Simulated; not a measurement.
# TiGaSb: one candidate of a structure search

Where does this trial cell of TiGaSb go when cell and atoms are let free?

Program: an electronic-structure code. Level of theory: DFT PBE, scalar-relativistic, plane waves, PAW. These are calculated values, not measurements.

**1. The system as given**

Symmetry: P-6m2, No. 187, hexagonal system. Conventional cell: a = 4.189 Å, b = 4.189 Å, c = 4.118 Å, α = 90.00°, β = 90.00°, γ = 120.00°. Ti (site symmetry -6m2) is surrounded by 3 Sb at 2.42 Å. Ga (site symmetry -6m2) is surrounded by 6 Sb at 3.18 Å and 6 Ti at 3.18 Å. Around Sb (site symmetry -6m2) lie 3 Ti at 2.42 Å.

Structure file:

```cif
data_structure
_symmetry_space_group_name_H-M 'P-6m2'
_symmetry_Int_Tables_number 187
_cell_length_a 4.1889
_cell_length_b 4.1889
_cell_length_c 4.1183
_cell_angle_alpha 90.000
_cell_angle_beta 90.000
_cell_angle_gamma 120.000
_cell_volume 62.58
loop_
_atom_site_label
_atom_site_type_symbol
_atom_site_symmetry_multiplicity
_atom_site_Wyckoff_symbol
_atom_site_fract_x
_atom_site_fract_y
_atom_site_fract_z
_atom_site_occupancy
Ti1 Ti 1 f 0.66667 0.33333 0.50000 1
Ga1 Ga 1 a 0.00000 0.00000 0.00000 1
Sb1 Sb 1 d 0.33333 0.66667 0.50000 1
```

A structure generator made this guess: species swapped into a database cell of CeCuGe (P-6m2, No. 187), with Ga on the Ce sites, Sb on the Cu sites and Ti on the Ge sites. Its size is a rough estimate.

**2. A first look at the guess**

The input, input.yaml:

```yaml
crystal:
  lattice:
    - [4.1889496, 0.0, 0.0]
    - [-2.0944748, 3.62773676, 0.0]
    - [0.0, 0.0, 4.11828204]
  atoms:
    - { symbol: Ti, position: [0.66666667, 0.33333333, 0.5] }
    - { symbol: Ga, position: [0.0, 0.0, 0.0] }
    - { symbol: Sb, position: [0.33333333, 0.66666667, 0.5] }
basis:
  ecutwfc: 420
kpoints:
  mp_grid: { grid: [6, 6, 4] }
hamiltonian:
  xc: pbe
scf:
  occupations: { method: gaussian, width: 0.1 }
  lower_state_search: "off"
output:
  forces: true
  stress: true
  eigenvalues: true
```

Command:

```console
$ dft run input.yaml --threads 1 --pin off --max-ram 2048MiB --backend cpu --events-out ev --progress --plain --runs-dir out
```

The program printed (excerpt; [...] marks lines left out):

```text
Warning: RAYON_NUM_THREADS=1 ignored (pool sized by the plan → 1); use --threads N
[...]
Pseudopotentials: kind: paw
Pseudopotential: Ti, paw, valence charge 12, recommended cutoff 420 eV (normal), Ti.paw
Pseudopotential: Ga, paw, valence charge 13, recommended cutoff 420 eV (normal), Ga.paw
Pseudopotential: Sb, paw, valence charge 15, recommended cutoff 420 eV (normal), Sb.paw
Functional definition: PBE
[...]
Crystal: 3 atoms, lattice volume = 62.583 Å³
Basis set: ecut = 420 eV, 1183 PW (Γ), exchange–correlation on 60×60×60 points (8 copies of the dense FFT grid, shifted against one another)
Bands: 24, of which v1, the nominal top of the filled ones, is band 20 counted from 1 (19 counted from 0)
[...]
SCF iter   7: F=-12765.492527 eV  HF=-12765.492527 eV  |F-HF|=3.55e-8  |Δ(HF+E_count)|=   1.21e-6  Δρ=1.22e-5  dr2=8.01e-8  ethr=2.50e-10  ⟨swp⟩=3.8  Hψ=2141  notcnv=0
[...]
SCF converged after 7 iterations
Free energy (F): -12765.492527 eV
[...]
E sigma→0 (E₀):  -12765.478050 eV
Entropy (-TS):   -0.028952 eV (-9.651 meV/atom)
Fermi energy:    11.505474 eV
[...]
--- Forces (eV/Å), atoms counted from 1 ---
  atom   1  Ti    -0.00000000    -0.00000000     0.00000000
  atom   2  Ga     0.00000000    -0.00000000     0.00000000
  atom   3  Sb     0.00000000    -0.00000000     0.00000000
[...]
--- Stress (GPa, compression-positive) ---
       27.383867      -0.000000       0.000000
       -0.000000      27.383867       0.000000
        0.000000       0.000000      -4.564557
  P = ⅓ Tr σ = 16.7344 GPa (167.344 kbar)
--- Band table (eV; the first three rows and the last of 21) ---
[... band rows left out ...]
[...]
```

It took 3 s on 1 thread of Arm Neoverse V2, shared host; peak memory 0.36 GiB.

The probe gives pressure 16.7 GPa, largest force 0.00 eV/Å, gap on this mesh none (metal). A guess like this is first relaxed loosely on the coarse mesh.

**3. Rough relaxation on the coarse mesh**

Edit input.yaml of step 2 so:

```diff
@@ -22 +22,6 @@
   eigenvalues: true
+relax:
+  adjacent_minimum: "off"
+  f_tol: 0.04
+  max_steps: 70
+  cell: { stress_tol: 0.4 }
```

Command:

```console
$ dft run input.yaml --threads 1 --pin off --max-ram 2048MiB --backend cpu --events-out ev --progress --plain --runs-dir out
```

The program printed:

```text
Warning: RAYON_NUM_THREADS=1 ignored (pool sized by the plan → 1); use --threads N
Engine: dft, aarch64-unknown-linux-gnu
[... 5 set-up lines as earlier in the session ...]
  parameter kappa = 0.804
  parameter beta = 0.06672455060314922
  exchange = pbe_x(kappa = kappa, mu = beta*pi^2/3)
  correlation = pbe_c(beta = beta)
Crystal: 3 atoms, lattice volume = 62.583 Å³
Basis set: ecut = 420 eV, 1183 PW (Γ), exchange–correlation on 60×60×60 points (8 copies of the dense FFT grid, shifted against one another)
Bands: 24, of which v1, the nominal top of the filled ones, is band 20 counted from 1 (19 counted from 0)
Symmetry: 12 space group operations
Space group: P-6m2 (ITA 187), of the structure as read, at distance tolerance 4.0e-5 Å
k-points: 21 of 144 (time reversal used)
Non-local potential: Ti, projectors of the file, l = 0: 3, l = 1: 2, l = 2: 3, l = 3: 1
Non-local potential: Ga, projectors of the file, l = 0: 2, l = 1: 2, l = 2: 3, l = 3: 1
Non-local potential: Sb, projectors of the file, l = 0: 2, l = 1: 2, l = 2: 2, l = 3: 2
PAW form: soft (Blöchl's): semilocal exchange-correlation on the pseudo side does not see the compensation charge
PAW one-centre angular grid: Ti, 590 points (default); XC on 64 Gauss nodes
PAW one-centre angular grid: Ga, 590 points (default); XC on 64 Gauss nodes
PAW one-centre angular grid: Sb, 590 points (default); XC on 64 Gauss nodes
Initial density: superposition of atomic densities (neutral atoms: chi_scale 0, normalization atom), corrected by the library's trained network
Initial wavefunctions: pseudopotential atomic-orbital guess
Functional: x = pbe(κ = 0.804, μ = 0.2195149727645171), c = pbe(β = 0.06672455060314922)
SCF iter   1: F=—  HF=-12765.495380 eV  |F-HF|=—  |Δ(HF+E_count)|=         —  Δρ=5.01e-3  dr2=1.69e-2  ethr=1.77e-3  ⟨swp⟩=5.8  Hψ=2423  notcnv=0
preconditioner: auto → Kerker (q_TF=auto, 2.532 Å⁻¹)  [metal: Δε(μ)=0.013 eV  Ē_g=10.304 eV  σ=0.100 eV  W_gap=0.07  n_scr=20 (ndim 8)  ℏωp=22.0 eV  f_vac=0.000  D(μ)=5.67/eV (n_scr^D=70)]
SCF iter   2: F=—  HF=-12765.493835 eV  |F-HF|=—  |Δ(HF+E_count)|=   1.54e-3  Δρ=2.99e-3  dr2=7.11e-3  ethr=4.23e-5  ⟨swp⟩=1.0  Hψ=672  notcnv=0
SCF iter   3: F=—  HF=-12765.492800 eV  |F-HF|=—  |Δ(HF+E_count)|=   1.04e-3  Δρ=7.52e-4  dr2=7.24e-4  ethr=1.78e-5  ⟨swp⟩=2.0  Hψ=608  notcnv=0
SCF iter   4: F=—  HF=-12765.492614 eV  |F-HF|=—  |Δ(HF+E_count)|=   1.86e-4  Δρ=4.39e-4  dr2=1.79e-4  ethr=1.81e-6  ⟨swp⟩=2.0  Hψ=718  notcnv=0
SCF iter   5: F=—  HF=-12765.492541 eV  |F-HF|=—  |Δ(HF+E_count)|=   7.25e-5  Δρ=1.75e-4  dr2=2.29e-5  ethr=4.48e-7  ⟨swp⟩=2.0  Hψ=719  notcnv=0  defer=1
SCF iter   6: F=—  HF=-12765.492525 eV  |F-HF|=—  |Δ(HF+E_count)|=   1.57e-5  Δρ=5.69e-5  dr2=1.53e-6  ethr=5.72e-8  ⟨swp⟩=2.0  Hψ=669  notcnv=0  defer=1
SCF iter   7: F=-12765.492527 eV  HF=-12765.492527 eV  |F-HF|=3.52e-8  |Δ(HF+E_count)|=   1.21e-6  Δρ=1.22e-5  dr2=8.01e-8  ethr=2.50e-10  ⟨swp⟩=3.8  Hψ=2139  notcnv=0
SCF 1 converged in 7 iterations: F = -12765.492527 eV  dr2 = 8.01e-8
relax step   1: F+E_penalty+E_count = -12765.49252657 eV  Δ(F+E_penalty+E_count) = +0.000e0 eV  max|allowed force component| = 4.318e-17 eV/Å  Δτ_max = 0.0000 Å  P = +16.734 GPa  Ω = 62.583 Å³  (7 SCF iters, dr2 threshold 1.00e-7 eV, accepted)
Crystal: 3 atoms, lattice volume = 67.693 Å³
Basis set: ecut = 420 eV, 1315 PW (Γ), exchange–correlation on 60×60×60 points (8 copies of the dense FFT grid, shifted against one another)
Initial density: handed on by an earlier stage of this run
Initial wavefunctions: those handed on with the density
iter 1 solved again at ethr=9.99e-4 eV; its pass at ethr=3.10e-3 eV (dr2=4.00e-1 eV) is discarded
SCF iter   1: F=—  HF=-12766.288880 eV  |F-HF|=—  |Δ(HF+E_count)|=         —  Δρ=1.69e-2  dr2=4.00e-1  ethr=9.99e-4  ⟨swp⟩=1.0  Hψ=3214  notcnv=0
preconditioner: auto → Kerker (q_TF=auto, 2.499 Å⁻¹)  [metal: Δε(μ)=0.038 eV  Ē_g=10.333 eV  σ=0.100 eV  W_gap=0.21  n_scr=20 (ndim 8)  ℏωp=21.2 eV  f_vac=0.000  D(μ)=4.68/eV (n_scr^D=58)]
SCF iter   2: F=—  HF=-12766.247735 eV  |F-HF|=—  |Δ(HF+E_count)|=   4.11e-2  Δρ=7.14e-3  dr2=8.30e-2  ethr=9.99e-4  ⟨swp⟩=2.0  Hψ=620  notcnv=0
SCF iter   3: F=—  HF=-12766.236839 eV  |F-HF|=—  |Δ(HF+E_count)|=   1.09e-2  Δρ=1.50e-3  dr2=2.33e-3  ethr=2.08e-4  ⟨swp⟩=2.0  Hψ=587  notcnv=0
SCF iter   4: F=—  HF=-12766.236172 eV  |F-HF|=—  |Δ(HF+E_count)|=   6.67e-4  Δρ=9.51e-4  dr2=5.17e-4  ethr=5.83e-6  ⟨swp⟩=2.2  Hψ=822  notcnv=0
SCF iter   5: F=—  HF=-12766.235874 eV  |F-HF|=—  |Δ(HF+E_count)|=   2.99e-4  Δρ=4.12e-4  dr2=1.48e-4  ethr=1.29e-6  ⟨swp⟩=2.3  Hψ=745  notcnv=0
SCF iter   6: F=—  HF=-12766.235817 eV  |F-HF|=—  |Δ(HF+E_count)|=   5.70e-5  Δρ=9.06e-5  dr2=9.75e-6  ethr=3.70e-7  ⟨swp⟩=2.0  Hψ=748  notcnv=0
SCF iter   7: F=—  HF=-12766.235817 eV  |F-HF|=—  |Δ(HF+E_count)|=   2.89e-8  Δρ=2.40e-5  dr2=5.35e-7  ethr=2.44e-8  ⟨swp⟩=2.0  Hψ=825  notcnv=0
SCF iter   8: F=-12766.235817 eV  HF=-12766.235817 eV  |F-HF|=2.71e-8  |Δ(HF+E_count)|=   5.69e-8  Δρ=8.60e-6  dr2=7.55e-8  ethr=7.50e-10  ⟨swp⟩=6.3  Hψ=2322  notcnv=0
SCF 2 converged in 8 iterations: F = -12766.235817 eV  dr2 = 7.55e-8
relax step   2: F+E_penalty+E_count = -12766.23581669 eV  Δ(F+E_penalty+E_count) = -7.433e-1 eV  max|allowed force component| = 1.850e-17 eV/Å  Δτ_max = 0.0000 Å  P = +5.637 GPa  Ω = 67.693 Å³  energy of the carried Pulay correction = -1.156e-3 eV  (8 SCF iters, dr2 threshold 3.00e-7 eV, accepted)
Crystal: 3 atoms, lattice volume = 68.219 Å³
iter 1 solved again at ethr=1.24e-4 eV; its pass at ethr=3.10e-3 eV (dr2=4.96e-2 eV) is discarded
SCF iter   1: F=—  HF=-12766.476421 eV  |F-HF|=—  |Δ(HF+E_count)|=         —  Δρ=6.61e-3  dr2=4.97e-2  ethr=1.24e-4  ⟨swp⟩=2.0  Hψ=3171  notcnv=0
preconditioner: auto → Kerker (q_TF=auto, 2.496 Å⁻¹)  [metal: Δε(μ)=0.070 eV  Ē_g=10.046 eV  σ=0.100 eV  W_gap=0.37  n_scr=20 (ndim 8)  ℏωp=21.1 eV  f_vac=0.000  D(μ)=4.53/eV (n_scr^D=46)]
SCF iter   2: F=—  HF=-12766.471059 eV  |F-HF|=—  |Δ(HF+E_count)|=   5.36e-3  Δρ=3.00e-3  dr2=1.15e-2  ethr=1.24e-4  ⟨swp⟩=2.0  Hψ=595  notcnv=0
SCF iter   3: F=—  HF=-12766.469415 eV  |F-HF|=—  |Δ(HF+E_count)|=   1.64e-3  Δρ=6.36e-4  dr2=4.45e-4  ethr=2.88e-5  ⟨swp⟩=2.0  Hψ=796  notcnv=0
SCF iter   4: F=—  HF=-12766.469357 eV  |F-HF|=—  |Δ(HF+E_count)|=   5.73e-5  Δρ=3.60e-4  dr2=7.77e-5  ethr=1.11e-6  ⟨swp⟩=3.0  Hψ=886  notcnv=0
SCF iter   5: F=—  HF=-12766.469302 eV  |F-HF|=—  |Δ(HF+E_count)|=   5.58e-5  Δρ=9.44e-5  dr2=8.97e-6  ethr=1.94e-7  ⟨swp⟩=3.0  Hψ=814  notcnv=0
SCF iter   6: F=—  HF=-12766.469301 eV  |F-HF|=—  |Δ(HF+E_count)|=   1.74e-7  Δρ=3.06e-5  dr2=4.91e-7  ethr=2.24e-8  ⟨swp⟩=2.3  Hψ=811  notcnv=0
SCF iter   7: F=-12766.469302 eV  HF=-12766.469302 eV  |F-HF|=5.72e-9  |Δ(HF+E_count)|=   1.69e-7  Δρ=8.62e-6  dr2=5.45e-8  ethr=7.50e-10  ⟨swp⟩=7.0  Hψ=2648  notcnv=0
SCF 3 converged in 7 iterations: F = -12766.469302 eV  dr2 = 5.45e-8
relax step   3: F+E_penalty+E_count = -12766.46930160 eV  Δ(F+E_penalty+E_count) = -2.335e-1 eV  max|allowed force component| = 2.467e-17 eV/Å  Δτ_max = 0.0000 Å  P = +1.721 GPa  Ω = 68.219 Å³  energy of the carried Pulay correction = -1.245e-3 eV  (7 SCF iters, dr2 threshold 3.00e-7 eV, accepted)
[... from here on, the SCF cycles and remarks between the steps are left out ...]
relax step   4: F+E_penalty+E_count = -12766.52200355 eV  Δ(F+E_penalty+E_count) = -5.270e-2 eV  max|allowed force component| = 4.934e-17 eV/Å  Δτ_max = 0.0000 Å  P = +0.676 GPa  Ω = 67.337 Å³  energy of the carried Pulay correction = -1.031e-3 eV  (7 SCF iters, dr2 threshold 3.00e-7 eV, accepted)
relax step   5: F+E_penalty+E_count = -12766.67145456 eV  Δ(F+E_penalty+E_count) = -1.495e-1 eV  max|allowed force component| = 3.701e-17 eV/Å  Δτ_max = 0.0000 Å  P = -0.021 GPa  Ω = 65.593 Å³  energy of the carried Pulay correction = -6.159e-4 eV  (7 SCF iters, dr2 threshold 3.00e-7 eV, accepted)
relax step   6: F+E_penalty+E_count = -12766.77944041 eV  Δ(F+E_penalty+E_count) = -1.080e-1 eV  max|allowed force component| = 2.390e-17 eV/Å  Δτ_max = 0.0000 Å  P = -0.005 GPa  Ω = 63.464 Å³  energy of the carried Pulay correction = -1.011e-4 eV  (7 SCF iters, dr2 threshold 3.00e-7 eV, accepted)
relax step   7: F+E_penalty+E_count = -12766.79156386 eV  Δ(F+E_penalty+E_count) = -1.212e-2 eV  max|allowed force component| = 7.247e-17 eV/Å  Δτ_max = 0.0000 Å  P = +0.245 GPa  Ω = 62.423 Å³  energy of the carried Pulay correction = +1.556e-4 eV  (7 SCF iters, dr2 threshold 3.00e-7 eV, accepted)
relax step   8: F+E_penalty+E_count = -12766.80986279 eV  Δ(F+E_penalty+E_count) = -1.830e-2 eV  max|allowed force component| = 1.018e-16 eV/Å  Δτ_max = 0.0000 Å  P = +0.869 GPa  Ω = 62.423 Å³  stress off target by 1.25e0 GPa  SCF on the basis re-selected at this cell (its energy is not comparable with the rows above)  (7 SCF iters)
relax step   9: F+E_penalty+E_count = -12766.81233716 eV  Δ(F+E_penalty+E_count) = -2.474e-3 eV  max|allowed force component| = 1.696e-16 eV/Å  Δτ_max = 0.0000 Å  P = +0.327 GPa  Ω = 62.742 Å³  energy of the carried Pulay correction = -6.989e-5 eV  (6 SCF iters, dr2 threshold 3.00e-7 eV, accepted)
relax step  10: F+E_penalty+E_count = -12766.81259660 eV  Δ(F+E_penalty+E_count) = -2.594e-4 eV  max|allowed force component| = 9.714e-17 eV/Å  Δτ_max = 0.0000 Å  P = +0.001 GPa  Ω = 63.008 Å³  energy of the carried Pulay correction = -1.287e-4 eV  (6 SCF iters, dr2 threshold 3.00e-7 eV, accepted)
iter 1 solved again at ethr=1.52e-8 eV; its pass at ethr=3.10e-3 eV (dr2=6.09e-6 eV) is discarded
SCF iter   1: F=—  HF=-12766.812564 eV  |F-HF|=—  |Δ(HF+E_count)|=         —  Δρ=2.36e-4  dr2=7.41e-7  ethr=1.52e-8  ⟨swp⟩=3.3  Hψ=3620  notcnv=0
preconditioner: auto → Kerker (q_TF=auto, 2.529 Å⁻¹)  [metal: Δε(μ)=0.014 eV  Ē_g=10.098 eV  σ=0.100 eV  W_gap=0.08  n_scr=20 (ndim 8)  ℏωp=21.9 eV  f_vac=0.000  D(μ)=5.98/eV (n_scr^D=70)]
SCF iter   2: F=—  HF=-12766.812675 eV  |F-HF|=—  |Δ(HF+E_count)|=   1.10e-4  Δρ=1.20e-4  dr2=2.02e-7  ethr=1.85e-9  ⟨swp⟩=1.0  Hψ=504  notcnv=0
SCF iter   3: F=—  HF=-12766.812712 eV  |F-HF|=—  |Δ(HF+E_count)|=   3.77e-5  Δρ=5.18e-6  dr2=4.91e-9  ethr=5.05e-10  ⟨swp⟩=2.0  Hψ=613  notcnv=0
iter 4 did not close the SCF: its close was put off for the readings that it lacked (scf_convergence_deferred on its scf_iter line)
SCF iter   4: F=-12766.812712 eV  HF=-12766.812712 eV  |F-HF|=7.49e-10  |Δ(HF+E_count)|=   2.51e-8  Δρ=8.58e-7  dr2=2.57e-10  ethr=1.23e-11  ⟨swp⟩=2.0  Hψ=737  notcnv=0
iter 5 did not close the SCF: its close was put off for the readings that it lacked (scf_convergence_deferred on its scf_iter line)
SCF iter   5: F=-12766.812712 eV  HF=-12766.812712 eV  |F-HF|=5.09e-11  |Δ(HF+E_count)|=  8.68e-10  Δρ=2.32e-7  dr2=6.24e-11  ethr=1.00e-12  ⟨swp⟩=2.2  Hψ=775  notcnv=0
SCF iter   6: F=-12766.812712 eV  HF=-12766.812712 eV  |F-HF|=3.64e-12  |Δ(HF+E_count)|=  3.64e-12  Δρ=6.14e-8  dr2=2.61e-12  ethr=1.00e-12  ⟨swp⟩=2.0  Hψ=1320  notcnv=0
SCF 11 converged in 6 iterations: F = -12766.812712 eV  dr2 = 2.61e-12
relax step  11: F+E_penalty+E_count = -12766.81271249 eV  Δ(F+E_penalty+E_count) = -1.159e-4 eV  max|allowed force component| = 1.002e-16 eV/Å  Δτ_max = 0.0000 Å  P = -0.001 GPa  Ω = 63.008 Å³  stress off target by 1.35e-2 GPa  SCF on the basis re-selected at this cell (its energy is not comparable with the rows above)  (6 SCF iters)
basis re-selected at this cell: Δ(F+E_penalty+E_count) = -1.159e-4 eV, ΔP = -0.001 GPa vs the last step (what re-selecting the basis moved, of the pressure what is left beyond the Pulay correction that the steps carried, after the strain that the cell walked since its last selection, with what the two solves' SCF thresholds leave and, on support functions, any second-order correction that the steps lacked; it is no measure of the basis error at this ecutwfc). This SCF's stress stands 1.35e-2 GPa from its target on what of the cell is left free (relax.cell.stress_tol is 4.00e-1 GPa) and its largest allowed force component is 1.00e-16 eV/Å (relax.f_tol is 4.00e-2 eV/Å): within both
SCF converged after 6 iterations
Free energy (F): -12766.812712 eV
Harris-Foulkes:  -12766.812712 eV  (|F-HF|=3.64e-12)
Internal energy: -12766.782817 eV  (E = F + TS)
E sigma→0 (E₀):  -12766.797765 eV
Entropy (-TS):   -0.029895 eV (-9.965 meV/atom)
Fermi energy:    11.516318 eV
--- Per-component energies (eV) ---
  E_band       = -333.434675
  E_kinetic    = 594.060352
  E_local      = -4064.612562  (includes V_loc(G=0)·N_el)
  E_nonlocal   = 795.132404
  E_hartree    = 1845.931398
  E_xc         = -305.074593
  E_vxc        = -276.119590  (∫ρ·V_xc dr)
  E_paw        = -7610.205794  (= ΣΔE_a)
  E_vpaw       = -1073.758059  (= ΣTr[D̂ρ^β])
  E_aug_tail   = -0.000005  (compensation charges beyond the density's cutoff)
  E_ewald      = -4022.014018
  E_smearing   = -0.029895  (= −TS)
  E_closure    = 0.000000  (closes the sum)
  Σ components = -12766.812712   (vs F -12766.812712, Δ=0.00e0)
--- Forces (eV/Å), atoms counted from 1 ---
  atom   1  Ti    -0.00000000    -0.00000000     0.00000000
  atom   2  Ga     0.00000000     0.00000000     0.00000000
  atom   3  Sb     0.00000000    -0.00000000     0.00000000
  max |Σ_I F_I| component: 1.43e-16 eV/Å
--- Stress (GPa, compression-positive) ---
        0.005497       0.000000       0.000000
        0.000000       0.005497       0.000000
        0.000000       0.000000      -0.013513
  P = ⅓ Tr σ = -0.0008 GPa (-0.008 kbar)
--- Band table (eV; the first three rows and the last of 21) ---
  k-point 0: bands = ["-45.5029", "-21.8131", "-21.8131", "-21.6506", "-17.4228", "-17.2851", "-17.2851", "-17.2169", "-17.2169", "-3.1619", "-3.0645", "-3.0645", "-3.0581", "-3.0581", "-0.0860", "7.2614", "7.9742", "7.9742", "10.9292", "12.0220", "12.0220", "13.0981", "13.0981", "14.4958"]
  k-point 1: bands = ["-45.4964", "-21.8056", "-21.8056", "-21.7224", "-17.3591", "-17.3051", "-17.3051", "-17.2150", "-17.2150", "-3.0934", "-3.0902", "-3.0902", "-3.0589", "-3.0589", "0.8147", "7.4244", "8.6983", "8.6983", "9.9457", "11.4627", "11.4627", "12.7002", "13.9989", "13.9989"]
  k-point 2: bands = ["-45.4899", "-21.7980", "-21.7980", "-21.7934", "-17.3250", "-17.3250", "-17.2950", "-17.2131", "-17.2131", "-3.1214", "-3.1214", "-3.0538", "-3.0538", "-3.0259", "2.6542", "5.0536", "9.7480", "9.7480", "11.0915", "11.0915", "11.3046", "11.7004", "14.0921", "14.0921"]
  k-point 20: bands = ["-45.4898", "-21.7980", "-21.7958", "-21.7934", "-17.3256", "-17.3243", "-17.2894", "-17.2229", "-17.2204", "-3.1321", "-3.1269", "-3.0533", "-3.0498", "-3.0202", "3.5205", "6.7219", "6.9667", "7.9682", "9.1131", "10.7728", "11.6017", "12.3893", "12.6653", "12.6836"]
--- Relaxed structure (9 steps of the walk, 9 accepted, 2 SCFs on fresh bases) ---
  F+E_penalty+E_count = -12766.81271249 eV   max|allowed force component| = 1.002e-16 eV/Å   (the final SCF, on the basis selected at the relaxed cell)
  cell:  # Å, volume = 63.0083 Å³
    - [4.781580963337195, 5.414716917629228e-33, 0.0]
    - [-2.3907904816685974, 4.140970584502081, 0.0]
    - [0.0, 0.0, 3.182172839709174]
  atoms:
    - { symbol: Ti, position: [0.6666666666666666, 0.33333333333333326, 0.5] }
    - { symbol: Ga, position: [2.2199834306223987e-34, 5.972514898837083e-34, 0.0] }
    - { symbol: Sb, position: [0.33333333333333326, 0.6666666666666665, 0.5] }
```

Wall time 42 s (1 thread of Arm Neoverse V2, shared host); peak memory 0.38 GiB.

Relaxation path:

| step | energy from step 1 (eV/cell) | largest force component (eV/Å) | pressure (GPa) | volume (Å³) |
| --- | --- | --- | --- | --- |
| 1 | 0.0000 | 0.0000 | 16.73 | 62.58 |
| 2 | -0.7433 | 0.0000 | 5.64 | 67.69 |
| 3 | -0.9768 | 0.0000 | 1.72 | 68.22 |
| 4 | -1.0295 | 0.0000 | 0.68 | 67.34 |
| 5 | -1.1789 | 0.0000 | -0.02 | 65.59 |
| 6 | -1.2869 | 0.0000 | 0.00 | 63.46 |
| 7 | -1.2990 | 0.0000 | 0.24 | 62.42 |
| 8 | -1.3173 | 0.0000 | 0.87 | 62.42 |
| 9 | -1.3198 | 0.0000 | 0.33 | 62.74 |
| 10 | -1.3201 | 0.0000 | 0.00 | 63.01 |
| 11 | -1.3202 | 0.0000 | 0.00 | 63.01 |

Step 1 is the start. Steps 8, 11 each repeat the geometry before them on a plane-wave basis chosen anew, so the energy can jump there without any move.

|  | before | after | change |
| --- | --- | --- | --- |
| a (Å) | 4.189 | 4.782 | +14.1 % |
| b (Å) | 4.189 | 4.782 | +14.1 % |
| c (Å) | 4.118 | 3.182 | -22.7 % |
| volume (Å³/atom) | 20.86 | 21.00 | +0.7 % |
| shortest distance (Å) | 2.418 | 2.761 | +14.1 % |
| space group (0.01 Å) | P-6m2 | P-6m2 | same |

The run keeps the 12 symmetry operations of the start, so it could not have lowered the symmetry.

(Part 1 of 3 ends here.)
